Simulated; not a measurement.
# TaCr2: one candidate structure, part 2 of 2

Aim: relax TaCr2 from this start, structure listed in a database for this formula (Fd-3m, No. 227), and see where it ends.

DFT PBE, scalar-relativistic, plane waves, PAW.

## 3. The relaxation

The input, input.yaml:

```yaml
crystal:
  lattice:
    - [0.0, 3.4489565263, 3.4489565263]
    - [3.4489565263, 0.0, 3.4489565263]
    - [3.4489565263, 3.4489565263, 0.0]
  atoms:
    - { symbol: Ta, position: [0.75, 0.75, 0.75] }
    - { symbol: Ta, position: [0.5, 0.5, 0.5] }
    - { symbol: Cr, position: [0.125, 0.125, 0.625] }
    - { symbol: Cr, position: [0.125, 0.625, 0.125] }
    - { symbol: Cr, position: [0.125, 0.125, 0.125] }
    - { symbol: Cr, position: [0.625, 0.125, 0.125] }
basis:
  ecutwfc: 420
kpoints:
  mp_grid: { grid: [10, 10, 10] }
hamiltonian:
  xc: pbe
scf:
  occupations: { method: gaussian, width: 0.1 }
output:
  forces: true
  stress: true
  eigenvalues: true
relax:
  adjacent_minimum: "off"
  f_tol: 0.01
  max_steps: 80
  cell: { stress_tol: 0.05 }
```

Command:

```bash
$ dft run input.yaml --threads 1 --pin off --max-ram 2560MiB --backend cpu --events-out ev --progress --plain --runs-dir out
```

Standard output:

```text
Warning: RAYON_NUM_THREADS=1 ignored (pool sized by the plan → 1); use --threads N
Engine: dft, x86_64-unknown-linux-gnu
Pseudopotentials: kind: paw
Pseudopotential: Ta, paw, valence charge 13, recommended cutoff 420 eV (normal), Ta.paw
Pseudopotential: Cr, paw, valence charge 14, recommended cutoff 420 eV (normal), Cr.paw
Functional definition: PBE
  parameter kappa = 0.804
  parameter beta = 0.06672455060314922
  exchange = pbe_x(kappa = kappa, mu = beta*pi^2/3)
  correlation = pbe_c(beta = beta)
Crystal: 6 atoms, lattice volume = 82.053 Å³
Basis set: ecut = 420 eV, 1639 PW (Γ), exchange–correlation on 72×72×72 points (8 copies of the dense FFT grid, shifted against one another)
Bands: 50, of which v1, the nominal top of the filled ones, is band 41 counted from 1 (40 counted from 0)
Symmetry: 48 space group operations
Space group: Fd-3m (ITA 227), of the structure as read, at distance tolerance 4.3e-5 Å
k-points: 47 of 1000
Non-local potential: Ta, projectors of the file, l = 0: 3, l = 1: 2, l = 2: 2, l = 3: 1
Non-local potential: Cr, projectors of the file, l = 0: 3, l = 1: 2, l = 2: 3, l = 3: 1
PAW form: soft (Blöchl's): semilocal exchange-correlation on the pseudo side does not see the compensation charge
PAW one-centre angular grid: Ta, 590 points (default); XC on 64 Gauss nodes
PAW one-centre angular grid: Cr, 590 points (default); XC on 64 Gauss nodes
Initial density: superposition of atomic densities (neutral atoms: chi_scale 0, normalization atom), corrected by the library's trained network
Initial wavefunctions: pseudopotential atomic-orbital guess
Functional: x = pbe(κ = 0.804, μ = 0.2195149727645171), c = pbe(β = 0.06672455060314922)
SCF iter   1: F=—  HF=-33376.214030 eV  |F-HF|=—  |Δ(HF+E_count)|=         —  Δρ=4.22e-3  dr2=9.59e-3  ethr=1.77e-3  ⟨swp⟩=4.9  Hψ=7722  notcnv=0
preconditioner: auto → Kerker (q_TF=auto, 2.728 Å⁻¹)  [metal: Δε(μ)=0.026 eV  Ē_g=3.522 eV  σ=0.100 eV  W_gap=0.15  n_scr=26 (ndim 8)  ℏωp=23.9 eV  f_vac=0.000  D(μ)=6.36/eV (n_scr^D=64)]
SCF iter   2: F=—  HF=-33376.214655 eV  |F-HF|=—  |Δ(HF+E_count)|=   6.25e-4  Δρ=1.89e-3  dr2=1.12e-3  ethr=1.17e-5  ⟨swp⟩=2.2  Hψ=3268  notcnv=0
SCF iter   3: F=—  HF=-33376.214751 eV  |F-HF|=—  |Δ(HF+E_count)|=   9.51e-5  Δρ=7.32e-4  dr2=2.47e-4  ethr=1.36e-6  ⟨swp⟩=1.0  Hψ=2264  notcnv=0
SCF iter   4: F=—  HF=-33376.214730 eV  |F-HF|=—  |Δ(HF+E_count)|=   2.00e-5  Δρ=1.38e-4  dr2=1.39e-5  ethr=3.02e-7  ⟨swp⟩=2.0  Hψ=2911  notcnv=0
SCF iter   5: F=—  HF=-33376.214719 eV  |F-HF|=—  |Δ(HF+E_count)|=   1.12e-5  Δρ=2.26e-5  dr2=4.08e-7  ethr=1.69e-8  ⟨swp⟩=2.0  Hψ=2813  notcnv=0
SCF iter   6: F=-33376.214719 eV  HF=-33376.214719 eV  |F-HF|=4.35e-8  |Δ(HF+E_count)|=   1.76e-8  Δρ=8.35e-6  dr2=4.80e-8  ethr=1.22e-10  ⟨swp⟩=8.4  Hψ=8488  notcnv=0
SCF 1 converged in 6 iterations: F = -33376.214719 eV  dr2 = 4.80e-8
relax step   1: F+E_penalty+E_count = -33376.21471918 eV  Δ(F+E_penalty+E_count) = +0.000e0 eV  max|allowed force component| = 4.626e-18 eV/Å  Δτ_max = 0.0000 Å  P = +3.696 GPa  Ω = 82.053 Å³  (6 SCF iters, dr2 threshold 1.00e-7 eV, accepted)
Crystal: 6 atoms, lattice volume = 83.811 Å³
Initial density: handed on by an earlier stage of this run
Initial wavefunctions: those handed on with the density
iter 1 solved again at ethr=6.80e-5 eV; its pass at ethr=3.10e-3 eV (dr2=5.58e-2 eV) is discarded
SCF iter   1: F=—  HF=-33376.229920 eV  |F-HF|=—  |Δ(HF+E_count)|=         —  Δρ=6.22e-3  dr2=5.68e-2  ethr=6.80e-5  ⟨swp⟩=1.0  Hψ=10589  notcnv=0
preconditioner: auto → Kerker (q_TF=auto, 2.718 Å⁻¹)  [metal: Δε(μ)=0.031 eV  Ē_g=3.440 eV  σ=0.100 eV  W_gap=0.17  n_scr=26 (ndim 8)  ℏωp=23.7 eV  f_vac=0.000  D(μ)=6.44/eV (n_scr^D=64)]
SCF iter   2: F=—  HF=-33376.225421 eV  |F-HF|=—  |Δ(HF+E_count)|=   4.50e-3  Δρ=1.63e-3  dr2=4.94e-3  ethr=6.80e-5  ⟨swp⟩=1.6  Hψ=2518  notcnv=0
SCF iter   3: F=—  HF=-33376.225078 eV  |F-HF|=—  |Δ(HF+E_count)|=   3.43e-4  Δρ=4.69e-4  dr2=2.58e-4  ethr=6.03e-6  ⟨swp⟩=1.8  Hψ=2633  notcnv=0
SCF iter   4: F=—  HF=-33376.225107 eV  |F-HF|=—  |Δ(HF+E_count)|=   2.91e-5  Δρ=1.52e-4  dr2=1.51e-5  ethr=3.15e-7  ⟨swp⟩=2.0  Hψ=3145  notcnv=0
iter 5 did not close the SCF: its close was put off for the readings that it lacked (scf_convergence_deferred on its scf_iter line)
SCF iter   5: F=-33376.225106 eV  HF=-33376.225107 eV  |F-HF|=1.18e-7  |Δ(HF+E_count)|=   3.60e-7  Δρ=2.04e-5  dr2=3.14e-7  ethr=1.84e-8  ⟨swp⟩=1.9  Hψ=2804  notcnv=0
SCF iter   6: F=-33376.225107 eV  HF=-33376.225107 eV  |F-HF|=2.28e-9  |Δ(HF+E_count)|=   1.91e-8  Δρ=4.03e-6  dr2=1.03e-8  ethr=3.83e-10  ⟨swp⟩=3.3  Hψ=8559  notcnv=0
SCF 2 converged in 6 iterations: F = -33376.225107 eV  dr2 = 1.03e-8
relax step   2: F+E_penalty+E_count = -33376.22510663 eV  Δ(F+E_penalty+E_count) = -1.039e-2 eV  max|allowed force component| = 6.409e-18 eV/Å  Δτ_max = 0.0000 Å  P = -1.540 GPa  Ω = 83.811 Å³  energy of the carried Pulay correction = -9.330e-4 eV  (6 SCF iters, dr2 threshold 6.00e-7 eV, accepted)
Crystal: 6 atoms, lattice volume = 83.286 Å³
iter 1 solved again at ethr=5.65e-6 eV; its pass at ethr=3.10e-3 eV (dr2=4.63e-3 eV) is discarded
SCF iter   1: F=—  HF=-33376.228400 eV  |F-HF|=—  |Δ(HF+E_count)|=         —  Δρ=1.83e-3  dr2=4.85e-3  ethr=5.65e-6  ⟨swp⟩=1.9  Hψ=10264  notcnv=0
preconditioner: auto → Kerker (q_TF=auto, 2.721 Å⁻¹)  [metal: Δε(μ)=0.035 eV  Ē_g=3.481 eV  σ=0.100 eV  W_gap=0.19  n_scr=26 (ndim 8)  ℏωp=23.7 eV  f_vac=0.000  D(μ)=6.35/eV (n_scr^D=64)]
SCF iter   2: F=—  HF=-33376.228010 eV  |F-HF|=—  |Δ(HF+E_count)|=   3.90e-4  Δρ=4.75e-4  dr2=4.13e-4  ethr=5.65e-6  ⟨swp⟩=1.7  Hψ=2547  notcnv=0
SCF iter   3: F=—  HF=-33376.227971 eV  |F-HF|=—  |Δ(HF+E_count)|=   3.89e-5  Δρ=1.38e-4  dr2=2.19e-5  ethr=5.04e-7  ⟨swp⟩=1.7  Hψ=2623  notcnv=0
SCF iter   4: F=—  HF=-33376.227974 eV  |F-HF|=—  |Δ(HF+E_count)|=   2.83e-6  Δρ=4.55e-5  dr2=1.35e-6  ethr=2.68e-8  ⟨swp⟩=2.0  Hψ=3146  notcnv=0
iter 5 did not close the SCF: its close was put off for the readings that it lacked (scf_convergence_deferred on its scf_iter line)
SCF iter   5: F=-33376.227974 eV  HF=-33376.227974 eV  |F-HF|=1.20e-8  |Δ(HF+E_count)|=   3.30e-8  Δρ=6.01e-6  dr2=2.79e-8  ethr=1.65e-9  ⟨swp⟩=1.9  Hψ=2801  notcnv=0
SCF iter   6: F=-33376.227974 eV  HF=-33376.227974 eV  |F-HF|=8.00e-11  |Δ(HF+E_count)|=   1.28e-9  Δρ=1.17e-6  dr2=7.82e-10  ethr=3.40e-11  ⟨swp⟩=1.9  Hψ=6663  notcnv=0
SCF 3 converged in 6 iterations: F = -33376.227974 eV  dr2 = 7.82e-10
relax step   3: F+E_penalty+E_count = -33376.22797421 eV  Δ(F+E_penalty+E_count) = -2.868e-3 eV  max|allowed force component| = 9.926e-18 eV/Å  Δτ_max = 0.0000 Å  P = -0.035 GPa  Ω = 83.286 Å³  energy of the carried Pulay correction = -6.566e-4 eV  (6 SCF iters, dr2 threshold 6.00e-7 eV, accepted)
Initial wavefunctions: pseudopotential atomic-orbital guess (no wavefunctions were taken with the density)
iter 1 solved again at ethr=2.12e-7 eV; its pass at ethr=3.10e-3 eV (dr2=1.74e-4 eV) is discarded
SCF iter   1: F=—  HF=-33376.228614 eV  |F-HF|=—  |Δ(HF+E_count)|=         —  Δρ=1.79e-4  dr2=5.97e-7  ethr=2.12e-7  ⟨swp⟩=3.2  Hψ=13389  notcnv=0
preconditioner: auto → Kerker (q_TF=auto, 2.721 Å⁻¹)  [metal: Δε(μ)=0.034 eV  Ē_g=3.477 eV  σ=0.100 eV  W_gap=0.19  n_scr=26 (ndim 8)  ℏωp=23.7 eV  f_vac=0.000  D(μ)=6.37/eV (n_scr^D=64)]
SCF iter   2: F=—  HF=-33376.228637 eV  |F-HF|=—  |Δ(HF+E_count)|=   2.37e-5  Δρ=9.11e-5  dr2=1.63e-7  ethr=7.28e-10  ⟨swp⟩=2.0  Hψ=3012  notcnv=0
SCF iter   3: F=—  HF=-33376.228648 eV  |F-HF|=—  |Δ(HF+E_count)|=   1.01e-5  Δρ=3.09e-6  dr2=6.13e-9  ethr=1.98e-10  ⟨swp⟩=1.7  Hψ=3036  notcnv=0
SCF iter   4: F=—  HF=-33376.228648 eV  |F-HF|=—  |Δ(HF+E_count)|=  6.04e-10  Δρ=5.71e-7  dr2=1.00e-10  ethr=7.48e-12  ⟨swp⟩=2.0  Hψ=3038  notcnv=0
iter 5 did not close the SCF: its close was put off for the readings that it lacked (scf_convergence_deferred on its scf_iter line)
SCF iter   5: F=-33376.228648 eV  HF=-33376.228648 eV  |F-HF|=1.46e-11  |Δ(HF+E_count)|=  8.73e-11  Δρ=1.50e-7  dr2=8.79e-12  ethr=1.00e-12  ⟨swp⟩=1.0  Hψ=2350  notcnv=0
iter 6 did not close the SCF: its close was put off for the readings that it lacked (scf_convergence_deferred on its scf_iter line)
SCF iter   6: F=-33376.228648 eV  HF=-33376.228648 eV  |F-HF|=0.00e0  |Δ(HF+E_count)|=  7.28e-12  Δρ=2.04e-8  dr2=2.66e-13  ethr=1.00e-12  ⟨swp⟩=1.0  Hψ=2350  notcnv=0
iter 7 did not close the SCF: its close was put off for the readings that it lacked (scf_convergence_deferred on its scf_iter line)
SCF iter   7: F=-33376.228648 eV  HF=-33376.228648 eV  |F-HF|=7.28e-12  |Δ(HF+E_count)|=  7.28e-12  Δρ=1.17e-8  dr2=9.35e-14  ethr=1.00e-12  ⟨swp⟩=1.0  Hψ=2350  notcnv=0
iter 8 did not close the SCF: its close was put off for the readings that it lacked (scf_convergence_deferred on its scf_iter line)
SCF iter   8: F=-33376.228648 eV  HF=-33376.228648 eV  |F-HF|=1.46e-11  |Δ(HF+E_count)|=    0.00e0  Δρ=4.21e-9  dr2=1.30e-14  ethr=1.00e-12  ⟨swp⟩=1.0  Hψ=2350  notcnv=0
SCF iter   9: F=-33376.228648 eV  HF=-33376.228648 eV  |F-HF|=1.46e-11  |Δ(HF+E_count)|=  7.28e-12  Δρ=7.25e-10  dr2=2.80e-16  ethr=1.00e-12  ⟨swp⟩=1.0  Hψ=4888  notcnv=0
SCF 4 converged in 9 iterations: F = -33376.228648 eV  dr2 = 2.80e-16
relax step   4: F+E_penalty+E_count = -33376.22864760 eV  Δ(F+E_penalty+E_count) = -6.734e-4 eV  max|allowed force component| = 1.022e-17 eV/Å  Δτ_max = 0.0000 Å  P = -0.026 GPa  Ω = 83.286 Å³  stress off target by 2.56e-2 GPa  SCF on the basis re-selected at this cell (its energy is not comparable with the rows above)  (9 SCF iters)
basis re-selected at this cell: Δ(F+E_penalty+E_count) = -6.734e-4 eV, ΔP = +0.009 GPa vs the last step (what re-selecting the basis moved, of the pressure what is left beyond the Pulay correction that the steps carried, after the strain that the cell walked since its last selection, with what the two solves' SCF thresholds leave and, on support functions, any second-order correction that the steps lacked; it is no measure of the basis error at this ecutwfc). This SCF's stress stands 2.56e-2 GPa from its target on what of the cell is left free (relax.cell.stress_tol is 5.00e-2 GPa) and its largest allowed force component is 1.02e-17 eV/Å (relax.f_tol is 1.00e-2 eV/Å): within both
SCF converged after 9 iterations
Free energy (F): -33376.228648 eV
Harris-Foulkes:  -33376.228648 eV  (|F-HF|=1.46e-11)
Internal energy: -33376.196778 eV  (E = F + TS)
E sigma→0 (E₀):  -33376.212713 eV
Entropy (-TS):   -0.031869 eV (-5.312 meV/atom)
Fermi energy:    18.987670 eV
--- Per-component energies (eV) ---
  E_band       = -811.199963
  E_kinetic    = 2101.696041
  E_local      = -6412.454806  (includes V_loc(G=0)·N_el)
  E_nonlocal   = 340.732385
  E_hartree    = 2731.636657
  E_xc         = -997.449137
  E_vxc        = -1123.232112  (∫ρ·V_xc dr)
  E_paw        = -21571.194801  (= ΣΔE_a)
  E_vpaw       = -1181.216484  (= ΣTr[D̂ρ^β])
  E_aug_tail   = 0.001698  (compensation charges beyond the density's cutoff)
  E_ewald      = -9569.164815
  E_smearing   = -0.031869  (= −TS)
  E_closure    = -0.000000  (closes the sum)
  Σ components = -33376.228648   (vs F -33376.228648, Δ=0.00e0)
--- Forces (eV/Å), atoms counted from 1 ---
  atom   1  Ta    -0.00000000     0.00000000    -0.00000000
  atom   2  Ta     0.00000000    -0.00000000     0.00000000
  atom   3  Cr    -0.00000000     0.00000000    -0.00000000
  atom   4  Cr    -0.00000000    -0.00000000     0.00000000
  atom   5  Cr     0.00000000     0.00000000    -0.00000000
  atom   6  Cr     0.00000000     0.00000000    -0.00000000
  max |Σ_I F_I| component: 4.34e-18 eV/Å
--- Stress (GPa, compression-positive) ---
       -0.025576       0.000000       0.000000
        0.000000      -0.025576       0.000000
        0.000000       0.000000      -0.025576
  P = ⅓ Tr σ = -0.0256 GPa (-0.256 kbar)
--- Band table (eV; the first three rows and the last of 47) ---
  k-point 0: bands = ["-52.7442", "-52.5532", "-52.5532", "-52.5532", "-48.7547", "-48.7014", "-24.6844", "-24.2350", "-24.2350", "-24.2350", "-24.0934", "-24.0934", "-23.7292", "-23.7292", "-23.7292", "-23.5981", "-23.5981", "-23.5981", "-15.3658", "-15.3658", "-15.3658", "-15.0890", "-15.0890", "-15.0890", "10.9368", "14.4708", "15.3292", "15.3292", "15.3292", "16.3645", "16.3645", "16.3645", "16.9704", "16.9704", "17.1226", "17.1226", "18.2555", "18.2555", "18.2555", "19.1990", "19.1990", "19.1990", "19.6246", "19.6246", "19.9023", "19.9023", "19.9023", "21.0626", "21.2077", "21.2077"]
  k-point 1: bands = ["-52.7407", "-52.5568", "-52.5532", "-52.5532", "-48.7538", "-48.7023", "-24.6682", "-24.2303", "-24.2275", "-24.2275", "-24.0899", "-24.0899", "-23.7377", "-23.7377", "-23.7292", "-23.6204", "-23.6012", "-23.6012", "-15.3675", "-15.3675", "-15.3629", "-15.0930", "-15.0869", "-15.0869", "11.0638", "14.5223", "15.3285", "15.3285", "15.3743", "16.1842", "16.3724", "16.3724", "16.9987", "16.9987", "17.2088", "17.2088", "18.1176", "18.1803", "18.1803", "19.1966", "19.2081", "19.2081", "19.6148", "19.6148", "19.8917", "19.9368", "19.9368", "20.4163", "21.1818", "21.1818"]
  k-point 2: bands = ["-52.7310", "-52.5667", "-52.5533", "-52.5533", "-48.7511", "-48.7051", "-24.6243", "-24.2141", "-24.2086", "-24.2086", "-24.0773", "-24.0773", "-23.7641", "-23.7641", "-23.7292", "-23.6842", "-23.6080", "-23.6080", "-15.3719", "-15.3719", "-15.3572", "-15.1014", "-15.0815", "-15.0815", "11.4335", "14.6263", "15.3380", "15.3380", "15.4878", "15.7751", "16.4316", "16.4316", "17.0710", "17.0710", "17.3499", "17.3499", "17.7729", "18.0404", "18.0404", "19.1968", "19.2315", "19.2315", "19.5660", "19.5660", "19.7355", "19.8643", "20.0319", "20.0319", "21.0386", "21.0386"]
  k-point 46: bands = ["-52.6491", "-52.6491", "-52.5534", "-52.5534", "-48.7285", "-48.7285", "-24.2891", "-24.2891", "-24.0962", "-24.0962", "-23.9656", "-23.9656", "-23.9548", "-23.9548", "-23.8139", "-23.8139", "-23.6784", "-23.6784", "-15.4133", "-15.4133", "-15.2279", "-15.2279", "-15.0427", "-15.0427", "14.4123", "14.4123", "14.7131", "14.7131", "16.3060", "16.3060", "16.5299", "16.5299", "16.9302", "16.9302", "17.0839", "17.0839", "17.7319", "17.7319", "17.7757", "17.7757", "18.3145", "18.3145", "19.2707", "19.2707", "20.2289", "20.2289", "20.4502", "20.4502", "20.8748", "20.8748"]
--- Relaxed structure (3 steps of the walk, 3 accepted, 1 SCFs on fresh bases) ---
  F+E_penalty+E_count = -33376.22864760 eV   max|allowed force component| = 1.022e-17 eV/Å   (the final SCF, on the basis selected at the relaxed cell)
  cell:  # Å, volume = 83.2859 Å³
    - [3.184607520559743e-35, 3.4661479828366324, 3.4661479828366324]
    - [3.4661479828366324, -3.216453595765342e-34, 3.4661479828366324]
    - [3.4661479828366324, 3.4661479828366324, 6.687675793175463e-35]
  atoms:
    - { symbol: Ta, position: [0.75, 0.75, 0.75] }
    - { symbol: Ta, position: [0.5, 0.5, 0.5] }
    - { symbol: Cr, position: [0.125, 0.125, 0.6250000000000001] }
    - { symbol: Cr, position: [0.125, 0.6250000000000001, 0.12499999999999994] }
    - { symbol: Cr, position: [0.125, 0.125, 0.125] }
    - { symbol: Cr, position: [0.6250000000000001, 0.125, 0.12499999999999994] }
```

It took 41 s on 1 thread of Intel Xeon Platinum 8488C (Sapphire Rapids), shared host; peak memory 0.51 GiB.

The steps of the relaxation:

```csv
step,energy from step 1 (eV/cell),largest force component (eV/Å),pressure (GPa),volume (Å³)
1,0.0000,0.0000,3.70,82.05
2,-0.0104,0.0000,-1.54,83.81
3,-0.0133,0.0000,-0.03,83.29
4,-0.0139,0.0000,-0.03,83.29
```

Step 1 is the start. Step 4 repeats the geometry before it on a plane-wave basis chosen anew for that cell, so its energy need not be comparable with the rows above.

Lengths and angles in the start's conventional setting:

|  | before | after | change |
| --- | --- | --- | --- |
| a (Å) | 6.898 | 6.932 | +0.5 % |
| b (Å) | 6.898 | 6.932 | +0.5 % |
| c (Å) | 6.898 | 6.932 | +0.5 % |
| volume (Å³/atom) | 13.68 | 13.88 | +1.5 % |
| shortest distance (Å) | 2.439 | 2.451 | +0.5 % |
| space group (0.01 Å) | Fd-3m | Fd-3m | same |

The run keeps the 48 symmetry operations of the start, so it could not have lowered the symmetry.

## 4. Changed: ecutwfc 600 eV, mp_grid.shift [0.5, 0.5, 0.5]

The input, input.yaml:

```yaml
crystal:
  lattice:
    - [0.0, 3.4661479828, 3.4661479828]
    - [3.4661479828, 0.0, 3.4661479828]
    - [3.4661479828, 3.4661479828, 0.0]
  atoms:
    - { symbol: Ta, position: [0.75, 0.75, 0.75] }
    - { symbol: Ta, position: [0.5, 0.5, 0.5] }
    - { symbol: Cr, position: [0.125, 0.125, 0.625] }
    - { symbol: Cr, position: [0.125, 0.625, 0.125] }
    - { symbol: Cr, position: [0.125, 0.125, 0.125] }
    - { symbol: Cr, position: [0.625, 0.125, 0.125] }
basis:
  ecutwfc: "600 eV"
kpoints:
  mp_grid: { grid: [10, 10, 10], shift: [0.5, 0.5, 0.5] }
hamiltonian:
  xc: pbe
scf:
  occupations: { method: gaussian, width: 0.1 }
output:
  forces: true
  eigenvalues: true
  stress: true
```

Command:

```bash
$ dft run input.yaml --threads 1 --pin off --max-ram 2560MiB --backend cpu --events-out ev --progress --plain --runs-dir out
```

Standard output (excerpt; [...] marks lines left out):

```text
Warning: crystal.symmetry: narrowed to the stabiliser of the k-point mesh — unitary ops 48 → 12; excluded 36 operations that carry a point of the 10×10×10 mesh (shift [0.5, 0.5, 0.5]) off the mesh (the run samples exactly the mesh kpoints.mp_grid names, as under crystal.symmetry.detect: [...]
Warning: RAYON_NUM_THREADS=1 ignored (pool sized by the plan → 1); use --threads N
[...]
[... 4 set-up lines as earlier in the session ...]
[...]
Crystal: 6 atoms, lattice volume = 83.286 Å³
Basis set: ecut = 600 eV, 2733 PW (Γ), exchange–correlation on 80×80×80 points (8 copies of the dense FFT grid, shifted against one another)
Bands: 50, of which v1, the nominal top of the filled ones, is band 41 counted from 1 (40 counted from 0)
Symmetry: 12 space group operations
k-points: 110 of 1000
[...]
SCF iter   1: F=—  HF=-33376.243485 eV  |F-HF|=—  |Δ(HF+E_count)|=         —  Δρ=4.36e-3  dr2=1.04e-2  ethr=1.77e-3  ⟨swp⟩=4.8  Hψ=18166  notcnv=0
[...]
SCF iter   6: F=-33376.244487 eV  HF=-33376.244487 eV  |F-HF|=1.86e-8  |Δ(HF+E_count)|=   1.45e-7  Δρ=8.05e-6  dr2=3.92e-8  ethr=1.22e-10  ⟨swp⟩=9.4  Hψ=21125  notcnv=0
[...]
SCF converged after 6 iterations
Free energy (F): -33376.244487 eV
[...]
E sigma→0 (E₀):  -33376.230089 eV
Entropy (-TS):   -0.028795 eV (-4.799 meV/atom)
Fermi energy:    18.990328 eV
[...]
--- Forces (eV/Å), atoms counted from 1 ---
  atom   1  Ta     0.00185189     0.00185189     0.00185189
  atom   2  Ta    -0.00185189    -0.00185189    -0.00185189
  atom   3  Cr     0.00000000     0.00000000     0.00000000
  atom   4  Cr     0.00000000     0.00000000     0.00000000
  atom   5  Cr     0.00000000     0.00000000     0.00000000
  atom   6  Cr     0.00000000     0.00000000    -0.00000000
[...]
--- Stress (GPa, compression-positive) ---
       -0.056499      -0.023560      -0.023560
       -0.023560      -0.056499      -0.023560
       -0.023560      -0.023560      -0.056499
  P = ⅓ Tr σ = -0.0565 GPa (-0.565 kbar)
--- Band table (eV; the first three rows and the last of 110) ---
[...]
```

It took 29 s on 1 thread of Intel Xeon Platinum 8488C (Sapphire Rapids), shared host; peak memory 0.8 GiB.

| run | ending | energy change | pressure (GPa) | gap (eV) | force (eV/Å) | cycles | time |
| --- | --- | --- | --- | --- | --- | --- | --- |
| step 3 | converged | 0 | 0.0 | 0.00 | 0.00 | - | 41 s |
| variant | converged | -2.6 meV/atom | -0.1 | 0.00 | 0.00 | 6 | 29 s |

Changing the cutoff and k-point mesh moves the energy by -2.6 meV/atom. More than one kind of setting changed, and this run alone doesn't tell their shares apart.

## 5. Results

The summary covers parts 1 to 2. Changes of volume or cell count from the first structure of part 1.

Formation energies count from the elements, computed with the same settings in runs not shown here.

```
                          quantity                                                                      value
               cell (conventional)  a = 6.932 Å, b = 6.932 Å, c = 6.932 Å, α = 90.00°, β = 90.00°, γ = 90.00°
                       space group                                                            Fd-3m (No. 227)
                            volume                                                              13.88 Å³/atom
                   gap on the mesh                                                               none (metal)
formation energy from the elements                                                             -0.119 eV/atom
```

The space group stayed Fd-3m, and from the first guess the volume went from 13.68 to 13.88 Å³/atom. With -0.12 eV/atom it lies under the elements, which doesn't yet make it stable against other compounds of them. The runs treat Ta without spin-orbit coupling. A spin-polarised run here lost its starting moments, which speaks against magnetism, though one start doesn't rule it out.
